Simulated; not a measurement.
# Si₂H₅O₂ radical: a spread of methods and bases, part 2 of 2

Gaussian basis; the settings change from run to run.

## 7. revPBE/def2-mTZVP

Options: D4 dispersion, the search for lower states set to full.

in.yaml

```yaml
crystal:
  periodic: [false, false, false]
  atoms:
    - {symbol: O, position_ang: [-1.122134, 1.622444, -0.267443]}
    - {symbol: Si, position_ang: [0.024057, 0.532226, -0.765759]}
    - {symbol: O, position_ang: [1.473202, 1.273789, -0.525774]}
    - {symbol: Si, position_ang: [0.064324, -1.456452, 0.512112]}
    - {symbol: H, position_ang: [-2.020295, 1.474247, -0.569142]}
    - {symbol: H, position_ang: [1.506237, 2.222275, -0.670995]}
    - {symbol: H, position_ang: [-1.268565, -2.103319, 0.362570]}
    - {symbol: H, position_ang: [1.095634, -2.364984, -0.054868]}
    - {symbol: H, position_ang: [0.336142, -1.246525, 1.962198]}
basis:
  gaussian: {orbitals: def2-mTZVP}
magnetization: {spin_polarized: true, initial_magnetization: 1}
hamiltonian: {xc: {name: revPBE}, dispersion: d4}
scf: {lower_state_search: full}
output: {forces: true}
```

The run is started by

```sh
dft run in.yaml --threads 4 --pin off --events-out ev --progress --plain --max-ram 10444MiB
```

Log:

```text
Functional definition: revPBE
  name "revPBE"
  cite "Zhang & Yang, Phys. Rev. Lett. 80, 890 (1998) doi:10.1103/PhysRevLett.80.890"
  cite "Perdew, Burke & Ernzerhof, Phys. Rev. Lett. 77, 3865 (1996) doi:10.1103/PhysRevLett.77.3865"
  parameter kappa = 1.245
  parameter beta = 0.06672455060314922
  exchange = pbe_x(kappa = kappa, mu = beta*pi^2/3)
  correlation = pbe_c(beta = beta)
952 factors; their error is unknown
mean field evaluation 1: about -19917.0876 eV, gradient 6.0e1 eV
mean field evaluation 2: about -19848.9733 eV, gradient 1.4e2 eV
mean field evaluation 4: about -19928.5053 eV, gradient 6.2e0 eV
mean field evaluation 8: about -19928.7413 eV, gradient 2.2e-1 eV
mean field evaluation 16: about -19928.7274 eV, gradient 9.0e-5 eV
mean field evaluation 32: about -19892.3936 eV, gradient 2.8e1 eV
mean field evaluation 64: about -19928.7273 eV, gradient 7.1e-2 eV
mean field evaluation 96: about -19923.3154 eV, gradient 3.1e1 eV
mean field -19928.72736292 eV, -732.3672224106 hartree, gradient 2.9e-5 eV, S^2 0.752224; 5 other end points of the search recorded, 0 dependent functions left out
the calculation of the forces begins
reference -19928.72741856 eV, -732.3672244555 hartree; 25, 24 occupied and 82, 83 virtual orbitals, 952 factors
Total energy: -19929.25656693 eV, -732.3866702992 hartree
Atom 0 at    -1.122134     1.622444    -0.267443 Å, force    -0.000291     0.749998     0.560265 eV/Å
Atom 1 at     0.024057     0.532226    -0.765759 Å, force    -0.238530    -0.923583    -0.634631 eV/Å
Atom 2 at     1.473202     1.273789    -0.525774 Å, force     0.856026    -0.280473     0.290339 eV/Å
Atom 3 at     0.064324    -1.456452     0.512112 Å, force     0.024553     0.096254    -0.015813 eV/Å
Atom 4 at    -2.020295     1.474247    -0.569142 Å, force    -0.670818    -0.110738    -0.234247 eV/Å
Atom 5 at     1.506237     2.222275    -0.670995 Å, force     0.024498     0.707839    -0.112436 eV/Å
Atom 6 at    -1.268565    -2.103319     0.362570 Å, force    -0.189789    -0.097161    -0.021070 eV/Å
Atom 7 at     1.095634    -2.364984    -0.054868 Å, force     0.152365    -0.151869    -0.070981 eV/Å
Atom 8 at     0.336142    -1.246525     1.962198 Å, force     0.041986     0.009733     0.238573 eV/Å
Dipole moment:    -0.263253     0.202662    -0.151545 e Å
```

Run time: 3.5 s. Hardware: 4 threads of Arm Neoverse V2, shared host.

Largest force 1.146 eV/Å, dipole 1.75 D, ⟨S²⟩ 0.752.

## 8. wPBEh/def2-TZVPP

Options: a point charge of 1.00 e beside it, relativity set to none.

Edit in.yaml of step 7 so:

```diff
@@ -13,6 +13,5 @@
 basis:
-  gaussian: {orbitals: def2-mTZVP}
+  gaussian: {orbitals: def2-TZVPP, point_charges: [{charge: 1.00, position_ang: [5.605, -0.187, -0.420]}]}
 magnetization: {spin_polarized: true, initial_magnetization: 1}
-hamiltonian: {xc: {name: revPBE}, dispersion: d4}
-scf: {lower_state_search: full}
+hamiltonian: {xc: {name: wPBEh}, pseudopotentials: {relativity: none}}
 output: {forces: true}
```

The command is unchanged.

Log:

```text
Functional definition: wPBEh
  name "wPBEh"
  cite "Heyd, Scuseria & Ernzerhof, J. Chem. Phys. 118, 8207 (2003) doi:10.1063/1.1564060"
  cite "Krukau, Vydrov, Izmaylov & Scuseria, J. Chem. Phys. 125, 224106 (2006) doi:10.1063/1.2404663"
  cite "Heyd & Scuseria, J. Chem. Phys. 120, 7274 (2004) doi:10.1063/1.1668634"
  cite "Ernzerhof & Perdew, J. Chem. Phys. 109, 3313 (1998) doi:10.1063/1.476928"
  cite "Perdew, Burke & Ernzerhof, Phys. Rev. Lett. 77, 3865 (1996) doi:10.1103/PhysRevLett.77.3865"
  parent pbe
  parameter a = 0.25
  parameter omega = 0.11/bohr
  exchange = wpbe_x - a*pbe_x_sr(omega) + a*exact_x_sr(omega)
  correlation = pbe_c
1179 factors; their error is unknown
104 factors; integrals over basis functions are off by at most 9.8e-7 eV
mean field evaluation 1: about -19915.7042 eV, gradient 5.3e1 eV
mean field evaluation 2: about -19891.6010 eV, gradient 9.5e1 eV
mean field evaluation 4: about -19924.6649 eV, gradient 3.3e0 eV
mean field evaluation 8: about -19924.7534 eV, gradient 1.6e-1 eV
mean field evaluation 16: about -19924.7535 eV, gradient 2.3e-5 eV
mean field -19924.75348151 eV, -732.2211849624 hartree, gradient 2.4e-5 eV, S^2 0.754408; 0 other end points of the search recorded, 0 dependent functions left out
the calculation of the forces begins
reference -19924.75352565 eV, -732.2211865845 hartree; 25, 24 occupied and 191, 192 virtual orbitals, 1179 factors
Total energy: -19924.75352565 eV, -732.2211865845 hartree
Atom 0 at    -1.122134     1.622444    -0.267443 Å, force     0.191567    -0.221059    -0.125193 eV/Å
Atom 1 at     0.024057     0.532226    -0.765759 Å, force    -0.600867    -0.056870    -0.022584 eV/Å
Atom 2 at     1.473202     1.273789    -0.525774 Å, force     0.647029     0.262136     0.052991 eV/Å
Atom 3 at     0.064324    -1.456452     0.512112 Å, force    -0.229473    -0.048989     0.082727 eV/Å
Atom 4 at    -2.020295     1.474247    -0.569142 Å, force     0.015645     0.066683     0.038138 eV/Å
Atom 5 at     1.506237     2.222275    -0.670995 Å, force    -0.121543    -0.039825     0.022136 eV/Å
Atom 6 at    -1.268565    -2.103319     0.362570 Å, force     0.089496     0.027108    -0.020549 eV/Å
Atom 7 at     1.095634    -2.364984    -0.054868 Å, force     0.077263    -0.005372    -0.010570 eV/Å
Atom 8 at     0.336142    -1.246525     1.962198 Å, force     0.057435     0.000380    -0.022701 eV/Å
Dipole moment:    -0.532545     0.175357    -0.137855 e Å
```

Wall time 4 s (4 threads of Arm Neoverse V2, shared host); peak memory 0.68 GiB.

Largest force 0.700 eV/Å, dipole 2.77 D, ⟨S²⟩ 0.754.

## 9. wPBEh/aug-pcseg-2

Set apart from the defaults: restricted open-shell orbitals.

Edit in.yaml of step 8 so:

```diff
@@ -13,5 +13,4 @@
 basis:
-  gaussian: {orbitals: def2-TZVPP, point_charges: [{charge: 1.00, position_ang: [5.605, -0.187, -0.420]}]}
-magnetization: {spin_polarized: true, initial_magnetization: 1}
-hamiltonian: {xc: {name: wPBEh}, pseudopotentials: {relativity: none}}
-output: {forces: true}
+  gaussian: {orbitals: aug-pcseg-2}
+magnetization: {spin_polarized: false, initial_magnetization: 1}
+hamiltonian: {xc: {name: wPBEh}}
```

Same command.

Log:

```text
Functional definition: wPBEh
  name "wPBEh"
  cite "Heyd, Scuseria & Ernzerhof, J. Chem. Phys. 118, 8207 (2003) doi:10.1063/1.1564060"
  cite "Krukau, Vydrov, Izmaylov & Scuseria, J. Chem. Phys. 125, 224106 (2006) doi:10.1063/1.2404663"
  cite "Heyd & Scuseria, J. Chem. Phys. 120, 7274 (2004) doi:10.1063/1.1668634"
  cite "Ernzerhof & Perdew, J. Chem. Phys. 109, 3313 (1998) doi:10.1063/1.476928"
  cite "Perdew, Burke & Ernzerhof, Phys. Rev. Lett. 77, 3865 (1996) doi:10.1103/PhysRevLett.77.3865"
  parent pbe
  parameter a = 0.25
  parameter omega = 0.11/bohr
  exchange = wpbe_x - a*pbe_x_sr(omega) + a*exact_x_sr(omega)
  correlation = pbe_c
1385 factors; their error is unknown
177 factors; integrals over basis functions are off by at most 3.3e-6 eV
mean field evaluation 1: about -19915.3094 eV, gradient 7.5e1 eV
mean field evaluation 2: about -19884.7582 eV, gradient 1.4e2 eV
mean field evaluation 4: about -19924.6533 eV, gradient 4.3e0 eV
mean field evaluation 8: about -19924.7060 eV, gradient 1.7e-1 eV
mean field evaluation 16: about -19924.7946 eV, gradient 1.5e-4 eV
mean field -19924.79461063 eV, -732.2226964300 hartree, gradient 3.5e-5 eV, S^2 0.750000; 0 other end points of the search recorded, 0 dependent functions left out
reference -19924.79469180 eV, -732.2226994126 hartree; 25, 24 occupied and 282, 283 virtual orbitals, 1385 factors
Total energy: -19924.79469180 eV, -732.2226994126 hartree
```

Run time: 8 s. Hardware: 4 threads of Arm Neoverse V2, shared host; peak memory 1.1 GiB.

## 10. r2SCANh/STO-3G

Set apart from the defaults: atoms shaken by 0.08 Å, density fitting with def2-universal-jkfit.

in.yaml

```yaml
crystal:
  periodic: [false, false, false]
  atoms:
    - {symbol: O, position_ang: [-1.146676, 1.600675, -0.218269]}
    - {symbol: Si, position_ang: [-0.069946, 0.434718, -0.735084]}
    - {symbol: O, position_ang: [1.644651, 1.221035, -0.575910]}
    - {symbol: Si, position_ang: [0.102524, -1.400220, 0.527324]}
    - {symbol: H, position_ang: [-1.899800, 1.340050, -0.510261]}
    - {symbol: H, position_ang: [1.468435, 2.166668, -0.683759]}
    - {symbol: H, position_ang: [-1.309138, -2.064864, 0.229427]}
    - {symbol: H, position_ang: [0.987283, -2.416760, 0.065517]}
    - {symbol: H, position_ang: [0.377161, -1.266766, 2.010842]}
basis:
  gaussian: {orbitals: STO-3G, fitting: {mean_field: def2-universal-jkfit}}
magnetization: {spin_polarized: true, initial_magnetization: 1}
hamiltonian: {xc: {name: r2SCANh}}
```

Same command.

Log:

```text
Functional definition: r2SCANh
  name "r2SCANh"
  cite "Bursch, Neugebauer, Ehlert & Grimme, J. Chem. Phys. 156, 134105 (2022) doi:10.1063/5.0086040"
  cite "Furness, Kaplan, Ning, Perdew & Sun, J. Phys. Chem. Lett. 11, 8208 (2020) doi:10.1021/acs.jpclett.0c02405"
  cite "Furness, Kaplan, Ning, Perdew & Sun, J. Phys. Chem. Lett. 11, 9248 (2020) doi:10.1021/acs.jpclett.0c03077"
  parent r2scan
  parameter a = 0.1
  parameter k0 = 0.174
  parameter k1 = 0.065
  parameter a1 = 4.9479
  exchange = (1 - a)*r2scan_x(k0 = k0, k1 = k1, a1 = a1) + a*exact_x
  correlation = r2scan_c
500 factors; integrals over basis functions are off by at most 7.5e-3 eV
mean field evaluation 1: about -19682.0311 eV, gradient 2.2e1 eV
mean field evaluation 2: about -19665.3480 eV, gradient 5.4e1 eV
mean field evaluation 4: about -19685.6686 eV, gradient 2.5e0 eV
mean field evaluation 8: about -19685.7149 eV, gradient 5.2e-2 eV
mean field evaluation 16: about -19685.7149 eV, gradient 2.8e-5 eV
mean field -19685.71491075 eV, -723.4366795133 hartree, gradient 2.8e-5 eV, S^2 0.752469; 0 other end points of the search recorded, 0 dependent functions left out
reference -19685.71491724 eV, -723.4366797519 hartree; 25, 24 occupied and 8, 9 virtual orbitals, 500 factors
Total energy: -19685.71491724 eV, -723.4366797519 hartree
```

Wall time 1.2 s (4 threads of Arm Neoverse V2, shared host).

⟨S²⟩ 0.752.

## 11. The runs in one table

```csv
level,charge,multiplicity,geometry,functions,energy (eV),time
r2SCANh/aug-pcseg-2,-1,1,relaxed,307,-19931.445,12 s
r2SCAN/aug-cc-pVTZ,0,4,"relaxed, point charge",307,-19926.579,47 s
PBEsol/aug-pcseg-2,1,1,shaken,307,-19870.936,2.8 s
B3LYP5/cc-pVTZ,0,2,relaxed,198,-19930.308,2.8 s
SPW92/6-31G,0,2,"relaxed, point charge",54,-19833.345,1.4 s
revPBE/def2-mTZVP,0,2,relaxed,107,-19929.257,3.5 s
wPBEh/def2-TZVPP,0,2,"relaxed, point charge",216,-19924.754,4 s
wPBEh/aug-pcseg-2,0,2,relaxed,307,-19924.795,8 s
r2SCANh/STO-3G,0,2,shaken,33,-19685.715,1.2 s
```

## 12. Outcome

This closing draws on all 2 parts.

| quantity | value |
| --- | --- |
| runs | 9 |
| quickest | r2SCANh/STO-3G, 1.2 s |
| slowest | r2SCAN/aug-cc-pVTZ, 47 s |
| spread of total energies, same state and geometry | 5.5 eV |

What this shows: r2SCAN/aug-cc-pVTZ took 39 times as long as r2SCANh/STO-3G. The jobs differ in tasks and options as well as level. At the PBE0-D4/def2-TZVP geometry and in the same state, runs without warnings or point charges leave forces up to 1.15 eV/Å (revPBE/def2-mTZVP).
